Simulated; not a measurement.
# SiC (Moissanite): field gradients as cell or settings change

More tests of how the quadrupolar parameters of SiC (Moissanite) respond to changes of cell, atoms or settings. The cell is an entry of the Crystallography Open Database (COD). Planned: ions relaxed at fixed cell; a check of grid with lower_state_search with symmetry; functional r2SCAN at the relaxed positions; a check of grid.

Method: DFT, PBE, plane-wave PAW, default files, scalar-relativistic, frozen cores, as far as a step names no other.

### Step 1. The structure to begin with

The structure is hexagonal, space group P6_3mc (No. 186). The conventional cell has a = 3.076 Å, b = 3.076 Å, c = 5.048 Å, α = 90.00°, β = 90.00°, γ = 120.00°. Around Si (site symmetry 3m) lie 4 C at 1.87 to 1.94 Å. C (site symmetry 3m) is surrounded by 4 Si at 1.87 to 1.94 Å.

Coordinates:

```
CELL_PARAMETERS angstrom
3.07600 0.00000 0.00000
-1.53800 2.66389 0.00000
0.00000 0.00000 5.04800
ATOMIC_POSITIONS crystal
Si 0.33333 0.66667 0.00000
Si 0.66667 0.33333 0.50000
C 0.33333 0.66667 0.38500
C 0.66667 0.33333 0.88500
```

The earlier run gave: gap on the mesh 2.39 eV, largest force 0.753 eV/Å, pressure 3.7 GPa.

Like atoms gathered into sites:

| site | atoms | first shell | V_zz (10²¹ V/m²) | η | C_Q (MHz) |
| --- | --- | --- | --- | --- | --- |
| Si | 1, 2 | 4 C at 1.87–1.94 Å | 1.59 | 0.00 | – |
| C | 3, 4 | 4 Si at 1.87–1.94 Å | 0.23 | 0.00 | – |

Conventions: |V_zz| ≥ |V_yy| ≥ |V_xx|, η = (V_xx − V_yy)/V_zz, C_Q = eQV_zz/h. Quadrupole moments are those of Pyykkö's year-2017 table. A dash under C_Q marks elements without a common quadrupolar isotope.

### Step 2. Ions relaxed at fixed cell

input.yaml reads:

```yaml
crystal:
  lattice:
    - [3.076, 0.0, 0.0]
    - [-1.538, 2.663894142, 0.0]
    - [0.0, 0.0, 5.048]
  atoms:
    - { symbol: Si, position: [0.3333333333, 0.6666666667, 0.0] }
    - { symbol: Si, position: [0.6666666667, 0.3333333333, 0.5] }
    - { symbol: C, position: [0.3333333333, 0.6666666667, 0.385] }
    - { symbol: C, position: [0.6666666667, 0.3333333333, 0.885] }
kpoints:
  mp_grid: { grid: [16, 16, 9] }
scf:
  occupations: { method: fermi_dirac, width: 0.02 }
hamiltonian:
  xc: pbe
  pseudopotentials: { kind: paw, frozen_core: stored }
output:
  forces: true
  stress: true
  populations: true
  efg: {}
relax:
  f_tol: 0.02
  max_steps: 60
```

The run is started by

```sh
> dft run input.yaml --threads 1 --pin off --max-ram 3072MiB --backend cpu --events-out ev --progress --plain --runs-dir out
```

What it wrote:

```text
Warning: output.stress: scf.convergence.dr2_threshold = 1e-7 eV (the SCF's general default) is looser than the 4e-10 eV advised for a printed stress (1e-10 eV for each atom of the cell: 4). What an SCF threshold leaves in a stress goes as its square root, and in the free energy as the threshold itself, and one threshold admits the most on a small cell: of the crystals measured, under no hybrid functional and no lock of the moments, on runs that ended without the residual-converged pass, on stresses that held no estimate of that error, the worst erred by over 100 MPa in a component at 1e-7 eV an atom and by under 5 at 1e-10. Every solve of this run answers to scf.convergence.dr2_threshold, and the tensor of one is reported: a single SCF on the reported geometry and on this run's grids (its basis.xc_grid and basis.ecutrho_ratio typed), with scf.convergence.dr2_threshold at 4e-10 eV or tighter, prints it and tightens no other solve. Else set scf.convergence.dr2_threshold to 4e-10 eV or tighter. The threshold is an SCF's pass mark: one that does not reach it within its budget of iterations ends unconverged, or closes short of it on a stop that the run arms, and scf.convergence.dr2_threshold's page says what that costs each kind of run
Warning: RAYON_NUM_THREADS=1 ignored (pool sized by the plan → 1); use --threads N
Engine: dft, x86_64-unknown-linux-gnu
Pseudopotentials: kind: paw
Pseudopotential: Si, paw, valence charge 4, recommended cutoff 420 eV (normal), Si.paw
Pseudopotential: C, paw, valence charge 4, recommended cutoff 420 eV (normal), C.paw
Functional definition: PBE
  parameter kappa = 0.804
  parameter beta = 0.06672455060314922
  exchange = pbe_x(kappa = kappa, mu = beta*pi^2/3)
  correlation = pbe_c(beta = beta)
Crystal: 4 atoms, lattice volume = 41.364 Å³
Basis set: ecut = 420 eV, 785 PW (Γ), exchange–correlation on 48×48×72 points (8 copies of the dense FFT grid, shifted against one another)
Bands: 12, of which v1, the nominal top of the filled ones, is band 8 counted from 1 (7 counted from 0)
Symmetry: 12 space group operations
Space group: P63mc (ITA 186), of the structure as read, at distance tolerance 3.5e-5 Å
k-points: 150 of 2304 (time reversal used)
Non-local potential: Si, projectors of the file, l = 0: 2, l = 1: 2, l = 2: 2
Non-local potential: C, projectors of the file, l = 0: 2, l = 1: 2, l = 2: 1
PAW form: soft (Blöchl's): semilocal exchange-correlation on the pseudo side does not see the compensation charge
PAW one-centre angular grid: Si, 110 points (default); XC on 64 Gauss nodes
PAW one-centre angular grid: C, 110 points (default); XC on 64 Gauss nodes
Initial density: superposition of atomic densities (neutral atoms: chi_scale 0, normalization atom), corrected by the library's trained network
Initial wavefunctions: pseudopotential atomic-orbital guess
Functional: x = pbe(κ = 0.804, μ = 0.2195149727645171), c = pbe(β = 0.06672455060314922)
SCF iter   1: F=—  HF=-1774.266120 eV  |F-HF|=—  |Δ(HF+E_count)|=         —  Δρ=2.44e-3  dr2=2.63e-3  ethr=1.77e-3  ⟨swp⟩=5.9  Hψ=12460  notcnv=0
preconditioner: auto → none  [insulator: Δε(μ)=2.361 eV  Ē_g=11.907 eV  σ=0.020 eV  W_gap=1.00  n_scr=2 (ndim 8)  ℏωp=23.1 eV  f_vac=0.000  D(μ)=0.00/eV (n_scr^D=0)  ε∞_Penn≈4.8]
SCF iter   2: F=—  HF=-1774.266043 eV  |F-HF|=—  |Δ(HF+E_count)|=   7.70e-5  Δρ=8.81e-4  dr2=1.90e-4  ethr=1.64e-5  ⟨swp⟩=2.4  Hψ=4775  notcnv=0
SCF iter   3: F=—  HF=-1774.266074 eV  |F-HF|=—  |Δ(HF+E_count)|=   3.09e-5  Δρ=3.82e-4  dr2=2.49e-5  ethr=1.19e-6  ⟨swp⟩=2.0  Hψ=2736  notcnv=0
iter 4 did not close the SCF: its close was put off for the readings that it lacked (scf_convergence_deferred on its scf_iter line)
SCF iter   4: F=-1774.266120 eV  HF=-1774.266119 eV  |F-HF|=1.24e-6  |Δ(HF+E_count)|=   4.48e-5  Δρ=6.60e-5  dr2=8.50e-7  ethr=1.55e-7  ⟨swp⟩=2.5  Hψ=2934  notcnv=0
iter 5 did not close the SCF: its close was put off for the readings that it lacked (scf_convergence_deferred on its scf_iter line)
SCF iter   5: F=-1774.266121 eV  HF=-1774.266121 eV  |F-HF|=1.38e-8  |Δ(HF+E_count)|=   1.40e-6  Δρ=6.23e-6  dr2=7.55e-9  ethr=5.31e-9  ⟨swp⟩=2.2  Hψ=2974  notcnv=0
SCF iter   6: F=-1774.266121 eV  HF=-1774.266121 eV  |F-HF|=1.69e-10  |Δ(HF+E_count)|=   1.53e-8  Δρ=7.16e-7  dr2=1.20e-10  ethr=4.72e-11  ⟨swp⟩=1.0  Hψ=5367  notcnv=0
SCF 1 converged in 6 iterations: F = -1774.266121 eV  dr2 = 1.20e-10
relax step   1: F+E_penalty+E_count = -1774.26612053 eV  Δ(F+E_penalty+E_count) = +0.000e0 eV  max|allowed force component| = 7.526e-1 eV/Å  Δτ_max = 0.0000 Å  (6 SCF iters, dr2 threshold 1.00e-5 eV, accepted)
Initial density: handed on by an earlier stage of this run
Initial wavefunctions: those handed on with the density
iter 1 solved again at ethr=8.82e-6 eV; its pass at ethr=3.10e-3 eV (dr2=1.41e-3 eV) is discarded
SCF iter   1: F=—  HF=-1774.287879 eV  |F-HF|=—  |Δ(HF+E_count)|=         —  Δρ=2.01e-3  dr2=1.49e-3  ethr=8.82e-6  ⟨swp⟩=1.8  Hψ=8472  notcnv=0
preconditioner: auto → none  [insulator: Δε(μ)=2.411 eV  Ē_g=11.919 eV  σ=0.020 eV  W_gap=1.00  n_scr=2 (ndim 8)  ℏωp=23.1 eV  f_vac=0.000  D(μ)=0.00/eV (n_scr^D=0)  ε∞_Penn≈4.8]
SCF iter   2: F=—  HF=-1774.287282 eV  |F-HF|=—  |Δ(HF+E_count)|=   5.97e-4  Δρ=6.37e-4  dr2=1.10e-4  ethr=8.82e-6  ⟨swp⟩=2.5  Hψ=2868  notcnv=0
SCF iter   3: F=—  HF=-1774.287258 eV  |F-HF|=—  |Δ(HF+E_count)|=   2.39e-5  Δρ=1.43e-4  dr2=3.58e-6  ethr=2.21e-7  ⟨swp⟩=3.0  Hψ=7284  notcnv=0
SCF iter   4: F=-1774.287259 eV  HF=-1774.287259 eV  |F-HF|=5.98e-7  |Δ(HF+E_count)|=   9.99e-7  Δρ=4.29e-5  dr2=7.99e-7  ethr=2.24e-8  ⟨swp⟩=3.8  Hψ=5159  notcnv=0
SCF 2 converged in 4 iterations: F = -1774.287259 eV  dr2 = 7.99e-7
relax step   2: F+E_penalty+E_count = -1774.28725852 eV  Δ(F+E_penalty+E_count) = -2.114e-2 eV  max|allowed force component| = 4.981e-1 eV/Å  Δτ_max = 0.0084 Å  (4 SCF iters, dr2 threshold 3.54e-5 eV, accepted)
SCF iter   1: F=—  HF=-1774.304153 eV  |F-HF|=—  |Δ(HF+E_count)|=         —  Δρ=3.50e-3  dr2=4.50e-3  ethr=2.67e-4  ⟨swp⟩=3.7  Hψ=6924  notcnv=0
preconditioner: auto → none  [insulator: Δε(μ)=2.332 eV  Ē_g=11.920 eV  σ=0.020 eV  W_gap=1.00  n_scr=2 (ndim 8)  ℏωp=23.1 eV  f_vac=0.000  D(μ)=0.00/eV (n_scr^D=0)  ε∞_Penn≈4.8]
SCF iter   2: F=—  HF=-1774.302362 eV  |F-HF|=—  |Δ(HF+E_count)|=   1.79e-3  Δρ=1.10e-3  dr2=3.25e-4  ethr=2.81e-5  ⟨swp⟩=3.0  Hψ=4416  notcnv=0
SCF iter   3: F=—  HF=-1774.302287 eV  |F-HF|=—  |Δ(HF+E_count)|=   7.49e-5  Δρ=2.41e-4  dr2=9.76e-6  ethr=9.69e-8  ⟨swp⟩=3.3  Hψ=7619  notcnv=0
SCF iter   4: F=-1774.302289 eV  HF=-1774.302289 eV  |F-HF|=2.84e-8  |Δ(HF+E_count)|=   2.32e-6  Δρ=1.16e-5  dr2=4.86e-8  ethr=6.10e-8  ⟨swp⟩=3.8  Hψ=5091  notcnv=0
SCF 3 converged in 4 iterations: F = -1774.302289 eV  dr2 = 4.86e-8
relax step   3: F+E_penalty+E_count = -1774.30228898 eV  Δ(F+E_penalty+E_count) = -1.503e-2 eV  max|allowed force component| = 1.819e-2 eV/Å  Δτ_max = 0.0143 Å  (4 SCF iters, dr2 threshold 1.55e-5 eV, accepted)
iter 1 solved again at ethr=3.63e-10 eV; its pass at ethr=3.10e-3 eV (dr2=5.81e-8 eV) is discarded
SCF iter   1: F=—  HF=-1774.302350 eV  |F-HF|=—  |Δ(HF+E_count)|=         —  Δρ=1.23e-5  dr2=5.75e-8  ethr=3.63e-10  ⟨swp⟩=1.0  Hψ=7205  notcnv=0
preconditioner: auto → none  [insulator: Δε(μ)=2.347 eV  Ē_g=11.921 eV  σ=0.020 eV  W_gap=1.00  n_scr=2 (ndim 8)  ℏωp=23.1 eV  f_vac=0.000  D(μ)=0.00/eV (n_scr^D=0)  ε∞_Penn≈4.8]
SCF iter   2: F=-1774.302289 eV  HF=-1774.302289 eV  |F-HF|=2.30e-9  |Δ(HF+E_count)|=   6.11e-5  Δρ=5.37e-6  dr2=7.83e-9  ethr=3.59e-10  ⟨swp⟩=4.9  Hψ=6374  notcnv=0
SCF 4 converged in 2 iterations: F = -1774.302289 eV  dr2 = 7.83e-9
relax step   4: F+E_penalty+E_count = -1774.30228900 eV  Δ(F+E_penalty+E_count) = -1.688e-8 eV  max|allowed force component| = 1.820e-2 eV/Å  Δτ_max = 0.0000 Å  (2 SCF iters, accepted)
NSCF: frozen V_eff on 150 k-points
the band table was solved once a step of the walk had ended and its energy, with any forces and stress, was formed, with the checks that follow a solve (12437 applications of the Hamiltonian). They found nothing against the state; the energy, forces and stress were not computed again (output.eigenvalues in the input reference)
SCF converged after 2 iterations
Free energy (F): -1774.302289 eV
Harris-Foulkes:  -1774.302289 eV  (|F-HF|=2.30e-9)
Internal energy: -1774.302289 eV  (E = F + TS)
E sigma→0 (E₀):  -1774.302289 eV
Fermi energy:    10.798198 eV
--- Per-component energies (eV) ---
  E_band       = 57.545018
  E_kinetic    = 271.642939
  E_local      = -210.544012  (includes V_loc(G=0)·N_el)
  E_nonlocal   = 103.667340
  E_hartree    = 65.031936
  E_xc         = -211.101325
  E_vxc        = -218.865731  (∫ρ·V_xc dr)
  E_paw        = -1224.168555  (= ΣΔE_a)
  E_vpaw       = -18.420271  (= ΣTr[D̂ρ^β])
  E_aug_tail   = 0.000027  (compensation charges beyond the density's cutoff)
  E_ewald      = -568.830639
  E_smearing   = -0.000000  (= −TS)
  E_closure    = -0.000000  (closes the sum)
  Σ components = -1774.302289   (vs F -1774.302289, Δ=0.00e0)
--- Forces (eV/Å), atoms counted from 1 ---
  atom   1  Si    -0.00000000    -0.00000000     0.01819011
  atom   2  Si     0.00000000     0.00000000     0.01819011
  atom   3  C      0.00000000    -0.00000000    -0.01821021
  atom   4  C      0.00000000     0.00000000    -0.01821021
  max |Σ_I F_I| component: 4.02e-5 eV/Å
--- Stress (GPa, compression-positive) ---
        3.476756       0.000000       0.000000
        0.000000       3.476756       0.000000
        0.000000       0.000000       3.306921
  P = ⅓ Tr σ = 3.4201 GPa (34.201 kbar)
--- PAW observables at the nuclei: V_zz in 10²¹ V/m², potentials from the cell's mean, atoms counted from 1 ---
  atom   1  Si V_zz =    +0.316797   η = 0.0000   by run symmetry: allowed
            electrostatic potential = -1362.150966 V   contact ρ = none
  atom   2  Si V_zz =    +0.316797   η = 0.0000   by run symmetry: allowed
            electrostatic potential = -1362.150966 V   contact ρ = none
  atom   3  C  V_zz =    +0.203149   η = 0.0000   by run symmetry: allowed
            electrostatic potential = -418.687629 V   contact ρ = none
  atom   4  C  V_zz =    +0.203149   η = 0.0000   by run symmetry: allowed
            electrostatic potential = -418.687629 V   contact ρ = none
--- Band table (eV; the first three rows and the last of 150) ---
  k-point 0: bands = ["-5.9370", "-2.3711", "0.9381", "8.3142", "8.3142", "9.5278", "9.6298", "9.6298", "14.4298", "15.8262", "16.3008", "16.3008"]
  k-point 1: bands = ["-5.8765", "-2.6402", "1.3053", "8.3481", "8.3481", "9.1819", "9.5831", "9.5831", "14.4858", "16.0859", "16.3191", "16.3191"]
  k-point 2: bands = ["-5.6961", "-3.2259", "2.1829", "8.2984", "8.4476", "8.4476", "9.4518", "9.4518", "14.6531", "16.3912", "16.3912", "16.6756"]
  k-point 149: bands = ["-1.2653", "-1.1429", "1.8716", "1.9869", "3.8665", "4.3182", "7.7392", "7.8919", "14.6787", "14.6836", "15.3128", "16.2498"]
--- Relaxed structure (4 steps of the walk, 4 accepted, 0 SCFs on fresh bases) ---
  F+E_penalty+E_count = -1774.30228900 eV   max|allowed force component| = 1.820e-2 eV/Å
  atoms:
    - { symbol: Si, position: [0.3333333333333333, 0.6666666666666666, 0.004495512563099468] }
    - { symbol: Si, position: [0.6666666666666666, 0.3333333333333333, 0.5044955125630993] }
    - { symbol: C, position: [0.3333333333333333, 0.6666666666666666, 0.38050448743690046] }
    - { symbol: C, position: [0.6666666666666666, 0.3333333333333333, 0.8805044874369005] }
--- Löwdin populations: 4 sites ---
  site symbol       q [e]
     0     Si      2.9250
     1     Si      2.9250
     2      C      4.9960
     3      C      4.9960
  spilling = 0.009878 (of n_electrons = 16.000000)
```

Wall time 52 s (1 thread of Intel Xeon at 2.50GHz (Skylake/Cascade Lake), shared host); peak memory 0.42 GiB.

Relaxation path:

```
step  energy change (eV)  largest force component (eV/Å)
   1              0.0000                           0.753
   2             -0.0211                           0.498
   3             -0.0362                           0.018
   4             -0.0362                           0.018
```


The run ends with gap on the mesh 2.35 eV, largest force 0.018 eV/Å, pressure 3.4 GPa.

What changed since step 1 (V_zz in 10²¹ V/m²):

```
site  atoms  V_zz, step 1  V_zz, step 2  η, step 1  η, step 2
  Si   1, 2          1.59          0.32       0.00       0.00
   C   3, 4          0.23          0.20       0.00       0.00
```

The printed gradients, by site:

| site | atoms | first shell | V_zz (10²¹ V/m²) | η | C_Q (MHz) |
| --- | --- | --- | --- | --- | --- |
| Si | 1, 2 | 4 C at 1.88–1.90 Å | 0.32 | 0.00 | – |
| C | 3, 4 | 4 Si at 1.88–1.90 Å | 0.20 | 0.00 | – |

Direction of the V_zz axis (Cartesian unit vector):

```
site  atom     x     y     z
  Si     1  0.00  0.00  1.00
   C     3  0.00  0.00  1.00
```

The sizes of the gradients above 0.15 moved by 80 % at Si (1.59 to 0.32). With rigid cores the core electrons don't respond to the crystal's field.

### Step 3. Trying other settings (kpoints.mp_grid.grid = [5, 5, 3], scf.lower_state_search = off, crystal.symmetry = detect: false)

Edit input.yaml of step 2 so:

```diff
@@ -10,6 +10,8 @@
     - { symbol: C, position: [0.6666666667, 0.3333333333, 0.885] }
+  symmetry: { detect: false }
 kpoints:
-  mp_grid: { grid: [16, 16, 9] }
+  mp_grid: { grid: [5, 5, 3] }
 scf:
   occupations: { method: fermi_dirac, width: 0.02 }
+  lower_state_search: "off"
 hamiltonian:
@@ -22,4 +24 @@
   efg: {}
-relax:
-  f_tol: 0.02
-  max_steps: 60
```

The run is started by

```sh
> dft run input.yaml --threads 1 --pin off --max-ram 3072MiB --backend cpu --events-out ev --progress --plain --runs-dir out
```

What it wrote:

```text
Warning: RAYON_NUM_THREADS=1 ignored (pool sized by the plan → 1); use --threads N
Engine: dft, x86_64-unknown-linux-gnu
Pseudopotentials: kind: paw
Pseudopotential: Si, paw, valence charge 4, recommended cutoff 420 eV (normal), Si.paw
Pseudopotential: C, paw, valence charge 4, recommended cutoff 420 eV (normal), C.paw
Functional definition: PBE
  parameter kappa = 0.804
  parameter beta = 0.06672455060314922
  exchange = pbe_x(kappa = kappa, mu = beta*pi^2/3)
  correlation = pbe_c(beta = beta)
Crystal: 4 atoms, lattice volume = 41.364 Å³
Basis set: ecut = 420 eV, 785 PW (Γ), exchange–correlation on 48×48×72 points (8 copies of the dense FFT grid, shifted against one another)
Bands: 12, of which v1, the nominal top of the filled ones, is band 8 counted from 1 (7 counted from 0)
Symmetry: 1 space group operations
k-points: 38 of 75 (time reversal used)
Non-local potential: Si, projectors of the file, l = 0: 2, l = 1: 2, l = 2: 2
Non-local potential: C, projectors of the file, l = 0: 2, l = 1: 2, l = 2: 1
PAW form: soft (Blöchl's): semilocal exchange-correlation on the pseudo side does not see the compensation charge
PAW one-centre angular grid: Si, 110 points (default); XC on 64 Gauss nodes
PAW one-centre angular grid: C, 110 points (default); XC on 64 Gauss nodes
Initial density: superposition of atomic densities (neutral atoms: chi_scale 0, normalization atom), corrected by the library's trained network
Initial wavefunctions: pseudopotential atomic-orbital guess
Functional: x = pbe(κ = 0.804, μ = 0.2195149727645171), c = pbe(β = 0.06672455060314922)
SCF iter   1: F=—  HF=-1774.224530 eV  |F-HF|=—  |Δ(HF+E_count)|=         —  Δρ=1.80e-3  dr2=1.14e-3  ethr=1.77e-3  ⟨swp⟩=5.8  Hψ=3120  notcnv=0
preconditioner: auto → none  [insulator: Δε(μ)=2.789 eV  Ē_g=11.915 eV  σ=0.020 eV  W_gap=1.00  n_scr=2 (ndim 8)  ℏωp=23.1 eV  f_vac=0.000  D(μ)=0.00/eV (n_scr^D=0)  ε∞_Penn≈4.8]
SCF iter   2: F=—  HF=-1774.224846 eV  |F-HF|=—  |Δ(HF+E_count)|=   3.16e-4  Δρ=7.15e-4  dr2=1.00e-4  ethr=7.12e-6  ⟨swp⟩=2.3  Hψ=1117  notcnv=0
SCF iter   3: F=—  HF=-1774.224902 eV  |F-HF|=—  |Δ(HF+E_count)|=   5.65e-5  Δρ=3.35e-4  dr2=1.55e-5  ethr=6.27e-7  ⟨swp⟩=2.0  Hψ=687  notcnv=0
SCF iter   4: F=—  HF=-1774.224924 eV  |F-HF|=—  |Δ(HF+E_count)|=   2.15e-5  Δρ=9.90e-5  dr2=1.56e-6  ethr=9.69e-8  ⟨swp⟩=2.6  Hψ=790  notcnv=0
iter 5 did not close the SCF: its close was put off for the readings that it lacked (scf_convergence_deferred on its scf_iter line)
SCF iter   5: F=-1774.224927 eV  HF=-1774.224927 eV  |F-HF|=5.86e-8  |Δ(HF+E_count)|=   3.04e-6  Δρ=1.59e-5  dr2=5.18e-8  ethr=9.77e-9  ⟨swp⟩=2.2  Hψ=741  notcnv=0
SCF iter   6: F=-1774.224927 eV  HF=-1774.224927 eV  |F-HF|=4.18e-9  |Δ(HF+E_count)|=   7.25e-8  Δρ=3.33e-6  dr2=6.05e-9  ethr=3.24e-10  ⟨swp⟩=2.4  Hψ=1676  notcnv=0
SCF 1 converged in 6 iterations: F = -1774.224927 eV  dr2 = 6.05e-9
SCF converged after 6 iterations
Free energy (F): -1774.224927 eV
Harris-Foulkes:  -1774.224927 eV  (|F-HF|=4.18e-9)
Internal energy: -1774.224927 eV  (E = F + TS)
E sigma→0 (E₀):  -1774.224927 eV
Fermi energy:    11.180258 eV
--- Per-component energies (eV) ---
  E_band       = 57.658864
  E_kinetic    = 271.996736
  E_local      = -211.280279  (includes V_loc(G=0)·N_el)
  E_nonlocal   = 103.624116
  E_hartree    = 65.350743
  E_xc         = -211.135934
  E_vxc        = -218.912354  (∫ρ·V_xc dr)
  E_paw        = -1224.209452  (= ΣΔE_a)
  E_vpaw       = -18.471045  (= ΣTr[D̂ρ^β])
  E_aug_tail   = 0.000028  (compensation charges beyond the density's cutoff)
  E_ewald      = -568.570884
  E_smearing   = -0.000000  (= −TS)
  E_closure    = -0.000000  (closes the sum)
  Σ components = -1774.224927   (vs F -1774.224927, Δ=0.00e0)
--- Forces (eV/Å), atoms counted from 1 ---
  atom   1  Si     0.00000007    -0.00000023     0.73889836
  atom   2  Si     0.00000004     0.00000020     0.73893282
  atom   3  C     -0.00000018    -0.00000045    -0.73890770
  atom   4  C     -0.00000016     0.00000062    -0.73893936
  max |Σ_I F_I| component: 1.59e-5 eV/Å
--- Stress (GPa, compression-positive) ---
        5.406517       0.000000       0.000000
        0.000000       5.406518       0.000000
        0.000000       0.000000       0.344366
  P = ⅓ Tr σ = 3.7191 GPa (37.191 kbar)
--- PAW observables at the nuclei: V_zz in 10²¹ V/m², potentials from the cell's mean, atoms counted from 1 ---
  atom   1  Si V_zz =    +1.655998   η = 0.0000   by run symmetry: not_imposed
            electrostatic potential = -1362.139156 V   contact ρ = none
  atom   2  Si V_zz =    +1.656213   η = 0.0000   by run symmetry: not_imposed
            electrostatic potential = -1362.139101 V   contact ρ = none
  atom   3  C  V_zz =    +0.289958   η = 0.0000   by run symmetry: not_imposed
            electrostatic potential = -418.716353 V   contact ρ = none
  atom   4  C  V_zz =    +0.289897   η = 0.0000   by run symmetry: not_imposed
            electrostatic potential = -418.716969 V   contact ρ = none
--- Band table (eV; the first three rows and the last of 38) ---
  k-point 0: bands = ["-5.9356", "-2.4315", "1.0960", "8.2377", "8.2377", "9.5195", "9.5195", "9.7958", "14.4067", "15.8033", "16.2916", "16.2916"]
  k-point 1: bands = ["-5.3990", "-3.8865", "3.4327", "7.3032", "8.5220", "8.5220", "9.1594", "9.1594", "14.9017", "16.2436", "16.5346", "16.5346"]
  k-point 2: bands = ["-5.2474", "-1.8541", "1.7193", "5.4207", "7.3469", "7.4191", "9.0977", "9.2390", "14.1699", "16.1823", "16.5913", "17.2957"]
  k-point 37: bands = ["-3.4352", "-2.0749", "2.9600", "4.1554", "5.5990", "5.7006", "6.6927", "8.2969", "14.4990", "14.7986", "16.3818", "17.4576"]
--- Löwdin populations: 4 sites ---
  site symbol       q [e]
     0     Si      2.9183
     1     Si      2.9183
     2      C      5.0019
     3      C      5.0019
  spilling = 0.009971 (of n_electrons = 16.000000)
```

It took 6.5 s on 1 thread of Intel Xeon at 2.50GHz (Skylake/Cascade Lake), shared host; peak memory 0.33 GiB.

The run ends with gap on the mesh 2.80 eV, largest force 0.739 eV/Å, pressure 3.7 GPa.

Against step 1 (V_zz in 10²¹ V/m²):

```
site  atoms  V_zz, PBE, rigid cores  V_zz, new settings  η, PBE, rigid cores  η, new settings
  Si   1, 2                    1.59                1.66                 0.00             0.00
   C   3, 4                    0.23                0.29                 0.00             0.00
```

The sizes of the gradients above 0.15 moved by 24 % at C (0.23 to 0.29). The free energy moved by +10.3 meV/atom. These settings are under the usual standard, and the error shows.

(Continued in part 2 of 2.)
